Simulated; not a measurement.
# TiO2: As on a Ti site, part 2 of 4

Aim: put As on a Ti site into a supercell of TiO2, relax it, and see where its spin, its levels and any extra charge sit.

DFT PBE, scalar-relativistic, plane waves, PAW. The steps go on from the part before.

## (4) The neutral defect

File input.yaml:

```yaml
crystal:
  lattice:
    - [0.0, -7.533873, 0.0]
    - [-4.225251, -1.883468, -6.328967]
    - [8.081903, -1.883468, -6.328967]
  atoms:
    - { symbol: As, position: [0.1800398903, 0.8362212062, 0.4436280238], spin: 0.1 }
    - { symbol: Ti, position: [0.6803273907, 0.8301587879, 0.448367447], spin: 0.06 }
    - { symbol: Ti, position: [0.4291755637, 0.3353640894, 0.9467166681] }
    - { symbol: Ti, position: [0.9300168611, 0.3354714523, 0.9461228237] }
    - { symbol: Ti, position: [0.1771072967, 0.5455170562, 0.7455220139], spin: 0.06 }
    - { symbol: Ti, position: [0.4305960823, 0.0447078938, 0.2447325116] }
    - { symbol: Ti, position: [0.6762525144, 0.5442243809, 0.7474941763] }
    - { symbol: Ti, position: [0.924947668, 0.0426887666, 0.2444426098] }
    - { symbol: Ti, position: [0.0704848467, 0.6636403529, 0.0524038193] }
    - { symbol: Ti, position: [0.5708390379, 0.6640013013, 0.0540258038] }
    - { symbol: Ti, position: [0.320805516, 0.166646522, 0.5537961163] }
    - { symbol: Ti, position: [0.8187976384, 0.1667642158, 0.5541477892] }
    - { symbol: Ti, position: [0.073056592, 0.9567541381, 0.7533577622] }
    - { symbol: Ti, position: [0.3215034679, 0.4577650484, 0.2560955286] }
    - { symbol: Ti, position: [0.5729584038, 0.9552848081, 0.7545845479] }
    - { symbol: Ti, position: [0.8240504441, 0.453005527, 0.2535022074] }
    - { symbol: O, position: [0.092200214, 0.7574149408, 0.8723228832] }
    - { symbol: O, position: [0.3414590555, 0.2563512555, 0.3729192723] }
    - { symbol: O, position: [0.5928263558, 0.7576164458, 0.8735452903] }
    - { symbol: O, position: [0.8443814458, 0.2550666558, 0.372909092] }
    - { symbol: O, position: [0.1788546556, -0.0009190004, 0.2849175098], spin: 0.07 }
    - { symbol: O, position: [0.6762402087, 0.0078054897, 0.286328715] }
    - { symbol: O, position: [0.426108979, 0.5089911669, 0.7865387961] }
    - { symbol: O, position: [0.9270694799, 0.506523397, 0.7844114261] }
    - { symbol: O, position: [-0.0020367622, 0.8646159982, 0.1298166189] }
    - { symbol: O, position: [0.504383814, 0.8654983602, 0.1304448598] }
    - { symbol: O, position: [0.2548514881, 0.3664843873, 0.6307575231] }
    - { symbol: O, position: [0.7466399508, 0.366687806, 0.6310824642] }
    - { symbol: O, position: [0.1566261007, 0.7451774498, 0.6263470765], spin: 0.07 }
    - { symbol: O, position: [0.4068716952, 0.2438814704, 0.1271063594] }
    - { symbol: O, position: [0.6575274822, 0.7418382878, 0.6275752848] }
    - { symbol: O, position: [0.9082015867, 0.2413170322, 0.1264528643] }
    - { symbol: O, position: [0.0837332664, 0.0986317224, 0.5664412793] }
    - { symbol: O, position: [0.3358326979, 0.5929021472, 0.0641405626] }
    - { symbol: O, position: [0.587364447, 0.0891467776, 0.5617271728] }
    - { symbol: O, position: [0.8370886306, 0.58919346, 0.0623941933] }
    - { symbol: O, position: [0.2490272975, 0.633966151, 0.3711792707], spin: 0.2 }
    - { symbol: O, position: [0.749450698, 0.6316839833, 0.3692720575] }
    - { symbol: O, position: [0.4984980393, 0.1353767996, 0.8688561179] }
    - { symbol: O, position: [0.9988748711, 0.1347992439, 0.8692474103] }
    - { symbol: O, position: [0.163314402, 0.4093876586, 0.9370783311] }
    - { symbol: O, position: [0.4143532814, 0.9057139025, 0.4343953086], spin: 0.07 }
    - { symbol: O, position: [0.6634134258, 0.4089361692, 0.9370351932] }
    - { symbol: O, position: [0.9155773858, 0.9045950774, 0.4342032517], spin: 0.07 }
    - { symbol: O, position: [0.0732814766, 0.4915605646, 0.2140613124] }
    - { symbol: O, position: [0.5740039977, 0.4913599009, 0.2143733665] }
    - { symbol: O, position: [0.3238901194, 0.9926497603, 0.7144551833] }
    - { symbol: O, position: [0.8225852992, 0.9929771808, 0.7143613481] }
magnetization:
  spin_polarized: true
basis:
  ecutwfc: 420
  fft_grid_basis: typed
kpoints:
  mp_grid: { grid: [2, 2, 1] }
hamiltonian:
  xc: pbe
  pseudopotentials: { kind: paw }
scf:
  occupations: { method: gaussian, width: 0.05 }
output:
  forces: true
  stress: false
  eigenvalues: true
  bader: true
  write_density: true
  volumetric_format: npy
  populations: true
```

On the command line:

```sh
> dft run input.yaml --threads 4 --pin off --max-ram 10240MiB --backend cpu --events-out ev --progress --plain --runs-dir out
```

The program printed:

```text
Warning: RAYON_NUM_THREADS=4 ignored (pool sized by the plan → 4); use --threads N
Engine: dft, aarch64-unknown-linux-gnu
Pseudopotentials: kind: paw
Pseudopotential: As, paw, valence charge 15, recommended cutoff 420 eV (normal), As.paw
Pseudopotential: Ti, paw, valence charge 12, recommended cutoff 420 eV (normal), Ti.paw
Pseudopotential: O, paw, valence charge 6, recommended cutoff 420 eV (normal), O.paw
Functional definition: PBE
  parameter kappa = 0.804
  parameter beta = 0.06672455060314922
  exchange = pbe_x(kappa = kappa, mu = beta*pi^2/3)
  correlation = pbe_c(beta = beta)
Crystal: 48 atoms, lattice volume = 586.825 Å³
Basis set: ecut = 420 eV, 11453 PW (Γ), exchange–correlation on 108×108×144 points (8 copies of the dense FFT grid, shifted against one another)
Bands: 242, of which v1, the nominal top of the filled ones, is band 194 counted from 1 (193 counted from 0)
Symmetry: 1 space group operations
Space group: P1 (ITA 1), of the structure as read, at distance tolerance 8.4e-5 Å
Magnetic group: BNS 1.1 (UNI 1), of the structure as read, at distance tolerance 8.4e-5 Å
k-points: 4
Non-local potential: As, projectors of the file, l = 0: 2, l = 1: 2, l = 2: 3, l = 3: 1
Non-local potential: Ti, projectors of the file, l = 0: 3, l = 1: 2, l = 2: 3, l = 3: 1
Non-local potential: O, projectors of the file, l = 0: 2, l = 1: 2, l = 2: 1
PAW form: soft (Blöchl's): semilocal exchange-correlation on the pseudo side does not see the compensation charge
PAW one-centre angular grid: As, 590 points (default); XC on 64 Gauss nodes
PAW one-centre angular grid: Ti, 590 points (default); XC on 64 Gauss nodes
PAW one-centre angular grid: O, 110 points (default); XC on 64 Gauss nodes
Initial density: superposition of atomic densities (chi_scale 0.1, normalization cell, long waves kept (reshape's long-wave potential 0.20 eV rms))
Starting moments: Σ|m| = 0.7 μB on 8 of 48 sites
Initial wavefunctions: pseudopotential atomic-orbital guess
Functional: x = pbe(κ = 0.804, μ = 0.2195149727645171), c = pbe(β = 0.06672455060314922)
SCF iter   1: F=—  HF=-60572.580766 eV  |F-HF|=—  |Δ(HF+E_count)|=         —  Δρ=3.54e-2 (↑3.54e-2 ↓3.38e-2)  dr2=5.82e1  dr2_m=4.12e-2  M=0.004 μB ∫|m|=0.123 μB  β_m=0.30  ethr=3.10e-3  ⟨swp⟩=5.2  Hψ=7303  notcnv=0  defer=13
Mixer restart at iter 1: flushing history
preconditioner: auto → Resta (q_TF=auto, 2.545 Å⁻¹)  ε∞=7.4  [insulator: Δε(μ)=0.080 eV  Ē_g=9.691 eV  σ=0.050 eV  W_gap=0.74  n_scr=158 (ndim 8)  ℏωp=24.6 eV  f_vac=0.047  D(μ)=6.34/eV (n_scr^D=26)  ε∞_Penn≈7.4]
spin=Collinear: Resta preconditioning applied to the charge; magnetization (m = ρ↑ − ρ↓) channel mixes plain (no charge-response kernel on spin).
SCF iter   2: F=—  HF=-60564.588651 eV  |F-HF|=—  |Δ(HF+E_count)|=    7.99e0  Δρ=2.14e-2 (↑2.13e-2 ↓2.14e-2)  dr2=1.94e1  dr2_m=2.28e-2  M=0.062 μB ∫|m|=0.116 μB  β_m=0.46  ethr=3.10e-3  ⟨swp⟩=2.2  Hψ=3087  notcnv=0  defer=279
[... 1 line left out ...]
spin=Collinear: Kerker preconditioning applied to the charge; magnetization (m = ρ↑ − ρ↓) channel mixes plain (no charge-response kernel on spin).
[... 17 lines left out ...]
SCF iter  20: F=—  HF=-60569.870758 eV  |F-HF|=—  |Δ(HF+E_count)|=   9.24e-8  Δρ=3.43e-6 (↑3.43e-6 ↓3.22e-6)  dr2=4.08e-7  dr2_m=2.97e-9  M=0.994 μB ∫|m|=1.070 μB  β_m=0.82  ethr=4.00e-10  ⟨swp⟩=2.0  Hψ=2746  notcnv=0  defer=305
SCF iter  21: F=—  HF=-60569.870758 eV  |F-HF|=—  |Δ(HF+E_count)|=   3.18e-8  Δρ=1.69e-6 (↑1.69e-6 ↓1.58e-6)  dr2=1.64e-7  dr2_m=4.89e-10  M=0.994 μB ∫|m|=1.070 μB  β_m=0.91  ethr=1.05e-10  ⟨swp⟩=2.0  Hψ=2802  notcnv=0  defer=305
SCF iter  22: F=-60569.870758 eV  HF=-60569.870758 eV  |F-HF|=5.79e-8  |Δ(HF+E_count)|=   1.16e-8  Δρ=1.57e-6 (↑1.57e-6 ↓1.55e-6)  dr2=9.07e-8  dr2_m=5.32e-11  M=0.994 μB ∫|m|=1.070 μB  ethr=2.58e-11  ⟨swp⟩=10.5  Hψ=9150  notcnv=0
SCF 1 converged in 22 iterations: F = -60569.870758 eV  dr2 = 9.07e-8
SCF converged after 22 iterations
Magnetization: 0.9939 μB (193.9969 up, 193.0031 down)
Absolute magnetization: 1.0451 μB (∫|ρ↑−ρ↓|, with the PAW one-centre terms)
Spin contamination: 0.0009 ħ² per cell (⟨S²⟩ above its minimum at these occupations)
Per-site moments (μB) at R_I (Å): [(0.10391886044803687, 0.7257064693706815), (0.05603749137544232, 0.7293041741565828), (0.002395328440730661, 0.7308155693179346), (0.0023453634879587546, 0.7305987303227711), (0.05656061294988293, 0.7703703382367494), (0.020298752866079097, 0.7693042077600971), (0.004847488361886288, 0.7713585438264401), (0.01901456613498282, 0.7675116954751054), (0.0017714044539450169, 0.7326704171157362), (0.0010852134759090136, 0.7319952863668094), (0.010754781330737512, 0.7285078347173577), (0.005739570810416426, 0.7286782605887335), (0.009297046637002699, 0.771135783575076), (0.01775514028119497, 0.764302017204258), (0.0017876658034311494, 0.7690679797800097), (0.002393016832939482, 0.7708365020437234), (0.006681309511923334, 0.773063644580443), (-5.1801706434589754e-5, 0.7727499726424996), (2.8130082714924042e-5, 0.7690679797800097), (-0.00019727516479464094, 0.7708365020437234), (0.0664973264855979, 0.8130299721711987), (0.01816222650283011, 0.7934258153667539), (-0.001390573197287281, 0.7978216324623086), (0.00018307491124232284, 0.8014158893388883), (7.621421330323285e-5, 0.7326704171157362), (6.950134411204387e-5, 0.7319952863668094), (0.0025870131592383655, 0.7285078347173577), (0.002117518610073483, 0.7286782605887335), (0.06965083356491703, 0.7743497688916768), (0.007663709164884604, 0.7693969868459487), (-0.0013459460865737228, 0.7713585438264401), (0.004200619968194171, 0.7689986896496789), (0.023697477359944402, 0.8091764139874226), (0.00024710772676080035, 0.8093452612261685), (0.0023981318068244588, 0.8110090992048341), (-7.140005869398399e-5, 0.8100399552142719), (0.042155364090687375, 0.7257064693706815), (-0.0009735577164383234, 0.7293041741565828), (6.992063350715129e-5, 0.7308155693179346), (0.0017916766261014134, 0.7305987303227711), (0.002412670149910536, 0.8094702061266047), (0.06880308207485002, 0.8052617936506385), (0.00028465673670471345, 0.8113090153817017), (0.06860307988312737, 0.8053925717496039), (0.0007686026092399097, 0.7989551221540964), (0.00024550164944427496, 0.8023158319160614), (-8.717182279676685e-5, 0.8006498680387906), (-0.00013342030825196012, 0.7992081915965625)]
Free energy (F): -60569.870758 eV
Harris-Foulkes:  -60569.870758 eV  (|F-HF|=5.79e-8)
Internal energy: -60569.870149 eV  (E = F + TS)
E sigma→0 (E₀):  -60569.870454 eV
Entropy (-TS):   -0.000609 eV (-0.013 meV/atom)
Fermi energy:    8.329788 eV
--- Per-component energies (eV) ---
  E_band       = -4030.707440
  E_kinetic    = 9783.032015
  E_local      = -32702.939095  (includes V_loc(G=0)·N_el)
  E_nonlocal   = 909.669438
  E_hartree    = 13165.315482
  E_xc         = -3912.029948
  E_vxc        = -4933.511372  (∫ρ·V_xc dr)
  E_paw        = -22571.742283  (= ΣΔE_a)
  E_vpaw       = -3417.685499  (= ΣTr[D̂ρ^β])
  E_aug_tail   = 0.080243  (compensation charges beyond the density's cutoff)
  E_ewald      = -25241.256003
  E_smearing   = -0.000609  (= −TS)
  E_closure    = -0.000000  (closes the sum)
  Σ components = -60569.870758   (vs F -60569.870758, Δ=0.00e0)
--- Forces (eV/Å), atoms counted from 1 ---
  atom   1  As     0.00090725    -0.00256005    -0.00623951
  atom   2  Ti     0.00432479     0.00591745    -0.01629207
  atom   3  Ti     0.00176484     0.00185383     0.01738456
  atom   4  Ti    -0.00338284    -0.00357322     0.02976998
  atom   5  Ti    -0.02242923     0.00515941     0.01301189
  atom   6  Ti     0.01771430     0.00715673    -0.01499989
  atom   7  Ti    -0.02308978    -0.00263147     0.02196752
  atom   8  Ti     0.01241251    -0.00554319    -0.00601552
  atom   9  Ti    -0.00840645    -0.00745115    -0.00769748
  atom  10  Ti    -0.01134977     0.00950928    -0.00396835
  atom  11  Ti     0.01109862     0.00150817     0.00423325
  atom  12  Ti     0.01192403     0.00211148    -0.00282084
  atom  13  Ti    -0.02440537     0.00289961     0.00699877
  atom  14  Ti     0.01696564     0.00455645    -0.00963529
  atom  15  Ti    -0.03523026    -0.00591435     0.00432767
  atom  16  Ti     0.03341292    -0.00795045    -0.00971063
  atom  17  O      0.02393125    -0.00000429     0.00028728
  atom  18  O     -0.01532678    -0.00142993     0.00392656
  atom  19  O      0.02432377    -0.00102600     0.00097633
  atom  20  O     -0.01795361     0.00063141     0.00318082
  atom  21  O     -0.00112150    -0.00265976    -0.00414589
  atom  22  O     -0.00506089    -0.00043539     0.00145892
  atom  23  O      0.00750181     0.00178143    -0.00140311
  atom  24  O      0.00762724    -0.00320953    -0.00348587
  atom  25  O      0.00002485     0.00206751     0.01413962
  atom  26  O     -0.00002820    -0.00106729     0.01803541
  atom  27  O     -0.00354467    -0.00202396    -0.01275813
  atom  28  O     -0.00027470     0.00199904    -0.01201265
  atom  29  O      0.00520434    -0.00032167    -0.00191846
  atom  30  O     -0.00602480     0.00150897    -0.00263505
  atom  31  O     -0.00167585     0.00163032     0.00152795
  atom  32  O     -0.00582637     0.00339820    -0.00614834
  atom  33  O      0.00256062     0.00272790    -0.00181123
  atom  34  O      0.00315701     0.00116307    -0.00135836
  atom  35  O      0.00387092    -0.00192977     0.00200010
  atom  36  O      0.00164735    -0.00178952    -0.00183740
  atom  37  O      0.00301592     0.00043728     0.00874390
  atom  38  O     -0.00118757     0.00339531     0.01216793
  atom  39  O      0.00148799    -0.00010944    -0.01589404
  atom  40  O     -0.00007435    -0.00094446    -0.01850079
  atom  41  O      0.00244290    -0.00412479    -0.00760194
  atom  42  O     -0.00341984    -0.00747070     0.00610410
  atom  43  O      0.00294266     0.00448196    -0.00882455
  atom  44  O     -0.00550794    -0.00679544     0.00606171
  atom  45  O     -0.00269387    -0.00155567    -0.00112221
  atom  46  O     -0.00060381     0.00298399     0.00359873
  atom  47  O      0.00017241    -0.00071401     0.00027986
  atom  48  O     -0.00185336     0.00434027    -0.00141790
  max |Σ_I F_I| component: 7.26e-5 eV/Å
--- Band table (eV; the first three rows and the last of 8) ---
[... 4 lines left out ...]
--- Löwdin populations: 48 sites ---
  site symbol       q [e]    m [muB]
     0     As     13.4101     0.2603
     1     Ti     10.6658     0.0907
     2     Ti     10.6567     0.0042
     3     Ti     10.6565     0.0039
     4     Ti     10.6474     0.0840
     5     Ti     10.6391     0.0329
     6     Ti     10.6411     0.0078
     7     Ti     10.6406     0.0309
     8     Ti     10.6545     0.0030
     9     Ti     10.6560     0.0018
    10     Ti     10.6581     0.0183
    11     Ti     10.6568     0.0096
    12     Ti     10.6381     0.0149
    13     Ti     10.6417     0.0252
    14     Ti     10.6396     0.0030
    15     Ti     10.6398     0.0040
    16      O      6.6488     0.0074
    17      O      6.6504    -0.0001
    18      O      6.6447     0.0000
    19      O      6.6491     0.0000
    20      O      6.6616     0.0715
    21      O      6.6454     0.0212
    22      O      6.6525    -0.0018
    23      O      6.6571     0.0002
    24      O      6.5418    -0.0001
    25      O      6.5429    -0.0001
    26      O      6.5366     0.0031
    27      O      6.5372     0.0025
    28      O      6.6573     0.0687
    29      O      6.6442     0.0094
    30      O      6.6408    -0.0017
    31      O      6.6453     0.0046
    32      O      6.6867     0.0225
    33      O      6.7071     0.0004
    34      O      6.7135     0.0030
    35      O      6.7069    -0.0000
    36      O      6.6452     0.0390
    37      O      6.5416    -0.0011
    38      O      6.5412     0.0001
    39      O      6.5407     0.0021
    40      O      6.7069     0.0029
    41      O      6.7132     0.0684
    42      O      6.7073     0.0002
    43      O      6.7120     0.0680
    44      O      6.6548     0.0009
    45      O      6.6568     0.0001
    46      O      6.6560    -0.0001
    47      O      6.6558    -0.0002
  spilling = 0.003506 (of n_electrons = 387.000000)
--- Bader charges: 48 sites ---
  site symbol  charge [e]  shift [e]    m [muB]
     0     As      2.2710     0.0131     0.2239
     1     Ti      2.2276     0.0055     0.0806
     2     Ti      2.2467     0.0056     0.0035
     3     Ti      2.2482     0.0056     0.0034
     4     Ti      2.2481     0.0042     0.0750
     5     Ti      2.2574     0.0044     0.0286
     6     Ti      2.2657     0.0044     0.0066
     7     Ti      2.2565     0.0045     0.0269
     8     Ti      2.2503     0.0055     0.0026
     9     Ti      2.2491     0.0055     0.0016
    10     Ti      2.2416     0.0057     0.0157
    11     Ti      2.2426     0.0058     0.0085
    12     Ti      2.2646     0.0042     0.0130
    13     Ti      2.2622     0.0043     0.0228
    14     Ti      2.2641     0.0044     0.0025
    15     Ti      2.2650     0.0043     0.0032
    16      O     -1.1442     0.0022     0.0094
    17      O     -1.1459     0.0022     0.0009
    18      O     -1.1418     0.0023     0.0003
    19      O     -1.1450     0.0023     0.0003
    20      O     -1.1170     0.0031     0.0815
    21      O     -1.1342     0.0020     0.0231
    22      O     -1.1389     0.0019    -0.0007
    23      O     -1.1427     0.0018     0.0009
    24      O     -1.0279     0.0046     0.0007
    25      O     -1.0284     0.0046     0.0008
    26      O     -1.0248     0.0047     0.0056
    27      O     -1.0248     0.0047     0.0030
    28      O     -1.1128     0.0034     0.0804
    29      O     -1.1395     0.0023     0.0104
    30      O     -1.1413     0.0024     0.0003
    31      O     -1.1436     0.0023     0.0062
    32      O     -1.1671     0.0012     0.0324
    33      O     -1.2050     0.0013     0.0004
    34      O     -1.2098     0.0012     0.0037
    35      O     -1.2064     0.0012     0.0000
    36      O     -1.1111     0.0064     0.0468
    37      O     -1.0275     0.0046     0.0001
    38      O     -1.0276     0.0046     0.0002
    39      O     -1.0269     0.0046     0.0027
    40      O     -1.2070     0.0013     0.0038
    41      O     -1.1735     0.0026     0.0796
    42      O     -1.2075     0.0012     0.0007
    43      O     -1.1729     0.0027     0.0794
    44      O     -1.1412     0.0018     0.0013
    45      O     -1.1425     0.0018     0.0005
    46      O     -1.1410     0.0018     0.0005
    47      O     -1.1408     0.0018     0.0003
  estimated error of the sums over rays = 5.6e-4 e
```

Run time: 3.6 min. Hardware: 4 threads of Arm Neoverse V1, shared host; peak memory 3 GiB.

Spin density, up less down.

Spin density, up less down in a lattice plane of the grid's cell (edges 7.84 and 10.44 Å, at 0.163 of the third edge), which holds As and Ti and O.

Values in 10⁻³ e/Å³, 12 rows by 10 columns:
```
 -0.01  -0.02   0   0.41   6.95  -0.17   0.02   0.82   0.22  -0.05
  0.14   0.01   0  -0.03   1.12  -0.19   7.13   1.59   1.01   0.37
 -0.13   0.16   0.01   0.03   6.06  61.38  49.98  10.35   2.31   1.42
  0.74   0.74   1.02   0.12   1.11   6.27   0.27  66.20   1.47   0.76
  1.34   0.59   2.40   0.02   0.22  -0.11   0.46  46.56  61.47  -0.61
  5.78   2.55  -0.02   0.03   0.08   0.05  -0.17   3.80  73.85 137.40
 12.77  -0.18   0.06   0.02   0.08   0.06   1.46   1.62  24.82  72.02
 98.92  -0.30   0.06   0.06   0.09   0.81  -0.01   2.18   0.35   0.08
 83.77  15.57   0.81   0.10   0.20   0.18  -0.08  -0.29   0.03  -0.71
  3.18   4.39   0.54   0   0.16  -0.06   0   0  -0.02   0.20
  0.20   0.11   0.10   0.02   0.11   0.12   0.14   0.16   0  -0.01
  0.03   0.03  -0.02  -0.18   1.19   0.53  -0.08  -0.01  -0.03  -0.01
```
Columns run along the first of these edges and rows up along the second, over one cell in 10 and 12 even steps from the bottom left corner. Atoms in the plane (fractional): As at (0.84, 0.44), Ti at (0.55, 0.75), O at (1.00, 0.28), O at (0.75, 0.63), O at (0.41, 0.94).

*How large is the moment, and where does it sit?*

The supercell carries 1.0 μB. The unpaired spin is localised: about 70 % lies on the atoms within 3.2 Å of the site, which are 20 % of all atoms; mostly on the As atom at the site (20 %), four O atoms 1.9 Å from the site (35 % together), two Ti atoms 3.8 Å from the site (15 % together) and one O atom 1.8 Å from the site (under 10 %).

Density of the defect cell less that of the perfect one in a lattice plane of the grid's cell (edges 7.84 and 10.44 Å, at 0.163 of the third edge), which holds As and Ti and O.

Values in e/Å³, 12 rows by 10 columns:
```
 0.00  0.00  0.00  0.01  0.04 -0.03  0.00 -0.03 -0.01  0.00
 0.00  0.00  0.00  0.00  0.00  0.01  0.01  0.01  0.02 -0.01
 0.05  0.00  0.00  0.00  0.00 -0.05  0.11  0.00  0.00 -0.02
 0.01  0.01  0.00 -0.05 -0.10 -0.01 -0.03 -0.23  0.06  0.01
-0.13  0.10  0.04 -0.02 -0.04  0.00 -0.01 -0.11 -0.02 -0.01
-0.06 -0.10  0.01  0.00  0.00  0.00  0.00  0.05 -0.82 -0.44
 0.06 -0.01  0.00  0.00  0.00  0.00  0.05  0.06  2.25  0.69
-0.09 -0.10 -0.01  0.00  0.00  0.00  0.00 -0.03  0.06  0.19
 0.10 -0.27 -0.01  0.00 -0.01 -0.02  0.00  0.00  0.00  0.10
 0.00 -0.01  0.00  0.00  0.01  0.02  0.00  0.00 -0.01  0.00
 0.00  0.00  0.00  0.00  0.00  0.00 -0.05 -0.01 -0.01 -0.01
 0.00  0.00  0.00  0.01 -0.01 -0.01  0.01  0.02  0.00  0.00
```
Columns run along the first of these edges and rows up along the second, over one cell in 10 and 12 even steps from the bottom left corner. Atoms in the plane (fractional): As at (0.84, 0.44), Ti at (0.55, 0.75), O at (1.00, 0.28), O at (0.75, 0.63), O at (0.41, 0.94).

(Part 2 of 4 ends here.)
